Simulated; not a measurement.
# C₃H₁₅Ge₂NSi: single points with varied inputs, part 2 of 2

Gaussian basis; the settings change from run to run. Earlier steps stand in the parts before.

## (7) BCCD(T)/def2-SVP

This run has coordinates scaled by 1.12, 2 DIIS vectors, high accuracy.

Input file in.yaml:

```yaml
crystal:
  periodic: [false, false, false]
  atoms:
    - {symbol: C, position_ang: [-1.230019, -0.559842, 2.118323]}
    - {symbol: N, position_ang: [-1.220219, 0.318119, 0.761091]}
    - {symbol: C, position_ang: [-2.589276, 0.137413, -0.080784]}
    - {symbol: Ge, position_ang: [0.543094, 0.300343, -0.342727]}
    - {symbol: C, position_ang: [0.341859, 1.827140, -1.904483]}
    - {symbol: Si, position_ang: [2.552457, 0.880396, 1.323561]}
    - {symbol: Ge, position_ang: [0.971289, -2.145599, -1.509186]}
    - {symbol: H, position_ang: [-0.207113, -0.371826, 2.764426]}
    - {symbol: H, position_ang: [-2.177269, -0.225381, 2.825337]}
    - {symbol: H, position_ang: [-1.331497, -1.775897, 1.922015]}
    - {symbol: H, position_ang: [-2.797461, -1.026768, -0.441161]}
    - {symbol: H, position_ang: [-3.548626, 0.482292, 0.604753]}
    - {symbol: H, position_ang: [-2.581235, 0.844766, -1.078616]}
    - {symbol: H, position_ang: [1.416139, 1.992360, -2.462805]}
    - {symbol: H, position_ang: [-0.480017, 1.490502, -2.743165]}
    - {symbol: H, position_ang: [-0.010222, 2.883140, -1.400199]}
    - {symbol: H, position_ang: [2.838424, -0.370281, 2.387043]}
    - {symbol: H, position_ang: [3.934636, 1.124137, 0.423689]}
    - {symbol: H, position_ang: [2.231463, 2.262480, 2.198136]}
    - {symbol: H, position_ang: [-0.242749, -2.505771, -2.682517]}
    - {symbol: H, position_ang: [0.964993, -3.412377, -0.338993]}
    - {symbol: H, position_ang: [2.498600, -2.183058, -2.311703]}
basis:
  gaussian: {orbitals: def2-SVP}
hamiltonian: {xc: {name: HF}}
correlation: {method: bccd_t, diis_vectors: 2}
accuracy: high
```

On the command line:

```
$ dft run in.yaml --threads 4 --pin off --events-out ev --progress --plain --max-ram 66560MiB --backend cuda --devices 0, --max-vram 37GiB
```

The log of the run, cut to the lines that bear on the results:

```text
Functional definition: HF
  name "HF"
  cite "Fock, Z. Phys. 61, 126 (1930) doi:10.1007/BF01340294"
  parent pbe
[...]
4956 factors; integrals over basis functions are off by at most 1.4e-7 eV
[...]
mean field -125593.70282740 eV, -4615.4834484378 hartree, gradient 3.8e-8 eV, S^2 0.000000; 0 other end points of the search recorded, 0 dependent functions left out
27 core orbitals not correlated: weight in the atoms' cores, before any rotation towards them, 1.000 or more for the frozen orbitals, at most 0.000 for the correlated occupied ones
reference -125593.70282740 eV, -4615.4834484378 hartree; 32, 32 occupied and 154, 154 virtual orbitals, 4956 factors
second order -32.60457878 eV of doubles, -0.00000000 eV of singles
cycle   1  -33.56817943 eV  change   -9.6e-1 eV  update   1.6e-1
[...]
cycle  31  -35.03597315 eV  change    2.6e-9 eV  update  7.9e-10
perturbative correction -1.36655802 eV, -0.0502200810 hartree
Total energy: -125630.10535858 eV, -4616.8212167838 hartree
```

Wall time 17 s (1 × H100 (card shared with other runs) with 4 threads, shared host); peak host memory 1.1 GiB.

## (8) CCSD/x2c-TZVPPall

This run has atoms shaken by 0.03 Å.

Input file in.yaml:

```yaml
crystal:
  periodic: [false, false, false]
  atoms:
    - {symbol: C, position_ang: [-1.083080, -0.575898, 1.917512]}
    - {symbol: N, position_ang: [-1.130310, 0.284484, 0.711602]}
    - {symbol: C, position_ang: [-2.361454, 0.124863, -0.078855]}
    - {symbol: Ge, position_ang: [0.517608, 0.267826, -0.282247]}
    - {symbol: C, position_ang: [0.238784, 1.623978, -1.711539]}
    - {symbol: Si, position_ang: [2.291324, 0.800374, 1.196482]}
    - {symbol: Ge, position_ang: [0.911468, -1.977713, -1.337386]}
    - {symbol: H, position_ang: [-0.173824, -0.368187, 2.448435]}
    - {symbol: H, position_ang: [-1.892520, -0.169628, 2.530989]}
    - {symbol: H, position_ang: [-1.212928, -1.655617, 1.723364]}
    - {symbol: H, position_ang: [-2.477404, -0.931575, -0.416581]}
    - {symbol: H, position_ang: [-3.218110, 0.431751, 0.506554]}
    - {symbol: H, position_ang: [-2.241546, 0.800815, -0.949384]}
    - {symbol: H, position_ang: [1.267068, 1.753623, -2.215627]}
    - {symbol: H, position_ang: [-0.466317, 1.346110, -2.388531]}
    - {symbol: H, position_ang: [-0.034934, 2.560308, -1.261935]}
    - {symbol: H, position_ang: [2.536787, -0.366834, 2.126272]}
    - {symbol: H, position_ang: [3.563848, 0.914958, 0.371638]}
    - {symbol: H, position_ang: [1.969220, 2.009622, 1.981949]}
    - {symbol: H, position_ang: [-0.237304, -2.207004, -2.404303]}
    - {symbol: H, position_ang: [0.827227, -3.001057, -0.296719]}
    - {symbol: H, position_ang: [2.211734, -1.955393, -2.034864]}
basis:
  gaussian: {orbitals: x2c-TZVPPall}
hamiltonian: {xc: {name: HF}}
correlation: {method: ccsd}
```

The command is unchanged.

The log of the run, cut to the lines that bear on the results:

```text
Functional definition: HF
  name "HF"
  cite "Fock, Z. Phys. 61, 126 (1930) doi:10.1007/BF01340294"
  parent pbe
[...]
2778 factors; integrals over basis functions are off by at most 1.0e-3 eV
[...]
mean field -126822.69496533 eV, -4660.6480764659 hartree, gradient 1.2e-6 eV, S^2 0.000000; 0 other end points of the search recorded, 0 dependent functions left out
27 core orbitals not correlated: weight in the atoms' cores, before any rotation towards them, 1.000 or more for the frozen orbitals, at most 0.000 for the correlated occupied ones
reference -126822.69496533 eV, -4660.6480764659 hartree; 32, 32 occupied and 413, 413 virtual orbitals, 2778 factors
second order -38.62531597 eV of doubles, -0.00000000 eV of singles
cycle   1  -39.23360567 eV  change   -6.1e-1 eV  update   1.5e-1
[...]
cycle  10  -40.61323338 eV  change    6.9e-6 eV  update   3.2e-5
Total energy: -126863.30819871 eV, -4662.1405852639 hartree
Relativity: scalar
```

Run time: 37 s. Hardware: 1 × H100 (card shared with other runs) with 4 threads, shared host; peak host memory 1 GiB.

T1 0.012.

## (9) B2PLYP/def2-TZVP

Options: charge +1, multiplicity 2.

Input file in.yaml:

```yaml
crystal:
  periodic: [false, false, false]
  atoms:
    - {symbol: C, position_ang: [-1.098231, -0.499859, 1.891360]}
    - {symbol: N, position_ang: [-1.089481, 0.284035, 0.679545]}
    - {symbol: C, position_ang: [-2.311853, 0.122690, -0.072129]}
    - {symbol: Ge, position_ang: [0.484905, 0.268163, -0.306007]}
    - {symbol: C, position_ang: [0.305231, 1.631375, -1.700431]}
    - {symbol: Si, position_ang: [2.278979, 0.786068, 1.181751]}
    - {symbol: Ge, position_ang: [0.867222, -1.915713, -1.347488]}
    - {symbol: H, position_ang: [-0.184923, -0.331988, 2.468238]}
    - {symbol: H, position_ang: [-1.943990, -0.201233, 2.522622]}
    - {symbol: H, position_ang: [-1.188836, -1.585622, 1.716085]}
    - {symbol: H, position_ang: [-2.497733, -0.916757, -0.393894]}
    - {symbol: H, position_ang: [-3.168416, 0.430618, 0.539958]}
    - {symbol: H, position_ang: [-2.304674, 0.754255, -0.963050]}
    - {symbol: H, position_ang: [1.264410, 1.778893, -2.198933]}
    - {symbol: H, position_ang: [-0.428587, 1.330806, -2.449254]}
    - {symbol: H, position_ang: [-0.009127, 2.574232, -1.250178]}
    - {symbol: H, position_ang: [2.534307, -0.330608, 2.131289]}
    - {symbol: H, position_ang: [3.513067, 1.003694, 0.378294]}
    - {symbol: H, position_ang: [1.992378, 2.020071, 1.962621]}
    - {symbol: H, position_ang: [-0.216740, -2.237295, -2.395104]}
    - {symbol: H, position_ang: [0.861601, -3.046765, -0.302673]}
    - {symbol: H, position_ang: [2.230893, -1.949159, -2.064021]}
basis:
  gaussian: {orbitals: def2-TZVP}
total_charge: 1
magnetization: {spin_polarized: true, initial_magnetization: 1}
hamiltonian: {xc: {name: B2PLYP}}
output: {forces: true}
```

The command is unchanged.

The log of the run, cut to the lines that bear on the results:

```text
Functional definition: B2PLYP
  name "B2PLYP"
  cite "Grimme, J. Chem. Phys. 124, 034108 (2006) doi:10.1063/1.2148954"
  cite "Becke, Phys. Rev. A 38, 3098 (1988) doi:10.1103/PhysRevA.38.3098"
  cite "Lee, Yang & Parr, Phys. Rev. B 37, 785 (1988) doi:10.1103/PhysRevB.37.785"
[...]
2402 factors; integrals over basis functions are off by at most 1.3e-3 eV
[...]
mean field -125714.29260239 eV, -4619.9150409296 hartree, gradient 5.3e-6 eV, S^2 0.763212; 1 other end points of the search recorded, 0 dependent functions left out
27 core orbitals not correlated: weight in the atoms' cores, before any rotation towards them, 1.000 or more for the frozen orbitals, at most 0.000 for the correlated occupied ones
reference -125714.29284677 eV, -4619.9150499105 hartree; 32, 31 occupied and 288, 289 virtual orbitals, 2402 factors
second order -43.85007779 eV of doubles, -0.00000000 eV of singles
[...]
Atom 12 at    -2.304674     0.754255    -0.963050 Å, force     0.074302    -0.109408     0.097911 eV/Å
Atom 13 at     1.264410     1.778893    -2.198933 Å, force    -0.031472    -0.051791     0.093868 eV/Å
Atom 14 at    -0.428587     1.330806    -2.449254 Å, force     0.064384     0.067218    -0.007135 eV/Å
Atom 15 at    -0.009127     2.574232    -1.250178 Å, force     0.061331    -0.024327    -0.047870 eV/Å
Atom 16 at     2.534307    -0.330608     2.131289 Å, force    -0.177922     0.067510    -0.174988 eV/Å
Atom 17 at     3.513067     1.003694     0.378294 Å, force    -0.309824    -0.073442    -0.056231 eV/Å
Atom 18 at     1.992378     2.020071     1.962621 Å, force    -0.136731    -0.162616    -0.180453 eV/Å
Atom 19 at    -0.216740    -2.237295    -2.395104 Å, force    -0.024827     0.263769     0.167331 eV/Å
Atom 20 at     0.861601    -3.046765    -0.302673 Å, force    -0.054514     0.268158     0.085855 eV/Å
Atom 21 at     2.230893    -1.949159    -2.064021 Å, force    -0.118545     0.400128     0.221833 eV/Å
Dipole moment:    -0.839560     0.133786     0.366357 e Å
```

Run time: 17 s. Hardware: 1 × H100 (card shared with other runs) with 4 threads, shared host; peak host memory 2.9 GiB.

Largest force 2.565 eV/Å, ⟨S²⟩ 0.763.

## (10) HF/pcseg-2

Set apart from the defaults: multiplicity 3, restricted open-shell orbitals, atoms shaken by 0.03 Å, finite nuclei, relativity set to none.

Input file in.yaml:

```yaml
crystal:
  periodic: [false, false, false]
  atoms:
    - {symbol: C, position_ang: [-1.107446, -0.450490, 1.920205]}
    - {symbol: N, position_ang: [-1.031368, 0.267120, 0.703298]}
    - {symbol: C, position_ang: [-2.317216, 0.139181, -0.031639]}
    - {symbol: Ge, position_ang: [0.508319, 0.276289, -0.252859]}
    - {symbol: C, position_ang: [0.314191, 1.618420, -1.671945]}
    - {symbol: Si, position_ang: [2.297194, 0.806853, 1.162268]}
    - {symbol: Ge, position_ang: [0.839775, -1.933424, -1.379604]}
    - {symbol: H, position_ang: [-0.202132, -0.381334, 2.478588]}
    - {symbol: H, position_ang: [-1.943320, -0.216923, 2.492612]}
    - {symbol: H, position_ang: [-1.185162, -1.565661, 1.713271]}
    - {symbol: H, position_ang: [-2.486092, -0.890443, -0.416627]}
    - {symbol: H, position_ang: [-3.175965, 0.423869, 0.534803]}
    - {symbol: H, position_ang: [-2.301541, 0.718277, -0.949951]}
    - {symbol: H, position_ang: [1.245010, 1.777574, -2.212461]}
    - {symbol: H, position_ang: [-0.432888, 1.363170, -2.417599]}
    - {symbol: H, position_ang: [0.019951, 2.614868, -1.246478]}
    - {symbol: H, position_ang: [2.509223, -0.321108, 2.136988]}
    - {symbol: H, position_ang: [3.525719, 1.027381, 0.388152]}
    - {symbol: H, position_ang: [1.959853, 2.047767, 1.913358]}
    - {symbol: H, position_ang: [-0.222634, -2.202828, -2.395713]}
    - {symbol: H, position_ang: [0.862491, -2.978204, -0.329385]}
    - {symbol: H, position_ang: [2.212906, -1.941588, -2.027857]}
basis:
  gaussian: {orbitals: pcseg-2, nuclear_model: gaussian}
magnetization: {spin_polarized: false, initial_magnetization: 2}
hamiltonian: {xc: {name: HF}, pseudopotentials: {relativity: none}}
```

The command is unchanged.

The log of the run, cut to the lines that bear on the results:

```text
Functional definition: HF
  name "HF"
  cite "Fock, Z. Phys. 61, 126 (1930) doi:10.1007/BF01340294"
  parent pbe
[...]
2987 factors; their error is unknown
[...]
mean field -125616.49332096 eV, -4616.3209836280 hartree, gradient 9.5e-6 eV, S^2 2.000000; 1 other end points of the search recorded, 0 dependent functions left out
reference -125616.49332096 eV, -4616.3209836280 hartree; 60, 58 occupied and 390, 392 virtual orbitals, 2987 factors
Total energy: -125616.49332096 eV, -4616.3209836280 hartree
```

Wall time 69 s (1 × H100 (card shared with other runs) with 4 threads, shared host); peak host memory 1.1 GiB.

## (11) The runs in one table

```csv
level,charge,multiplicity,geometry,functions,energy (eV),time
wB97X/ANO-RCC-VTZP,0,1,scaled,450,-126951.970,53 s
LC-wPBE/def2-TZVPP,0,1,"relaxed, point charge",472,-125742.344,10 s
B97/aug-cc-pVDZ,0,1,shaken,326,-125750.312,47 s
PBE0/STO-3G,0,1,relaxed,80,-124289.284,2.7 s
BLYP/pcseg-2,0,1,relaxed,450,-125766.464,22 s
BCCD(T)/def2-SVP,0,1,scaled,213,-125630.105,17 s
CCSD/x2c-TZVPPall,0,1,shaken,472,-126863.308,37 s
B2PLYP/def2-TZVP,1,2,relaxed,347,-125726.132,17 s
HF/pcseg-2,0,3,shaken,450,-125616.493,69 s
```

## (12) Results

This closing draws on all 2 parts.

| quantity | value |
| --- | --- |
| runs | 9 |
| quickest | PBE0/STO-3G, 2.7 s |
| slowest | HF/pcseg-2, 69 s |
| spread of total energies, same state and geometry | 1477.2 eV |
| dipole, same state and geometry | 0.30 to 0.94 D |

In words: Run time spans a factor of 26, from PBE0/STO-3G to HF/pcseg-2. The jobs differ in tasks and options as well as level. At the PBE0-D4/def2-TZVP geometry and in the same state, runs without warnings or point charges leave forces up to 3.69 eV/Å (PBE0/STO-3G), against 4.8 eV/Å where the atoms were moved.

Hardware used for the timed runs behind this: 4 threads (processor not recorded), plus one NVIDIA H100 GPU for 7 of the runs. Some GPUs were shared, and the program was a development build.
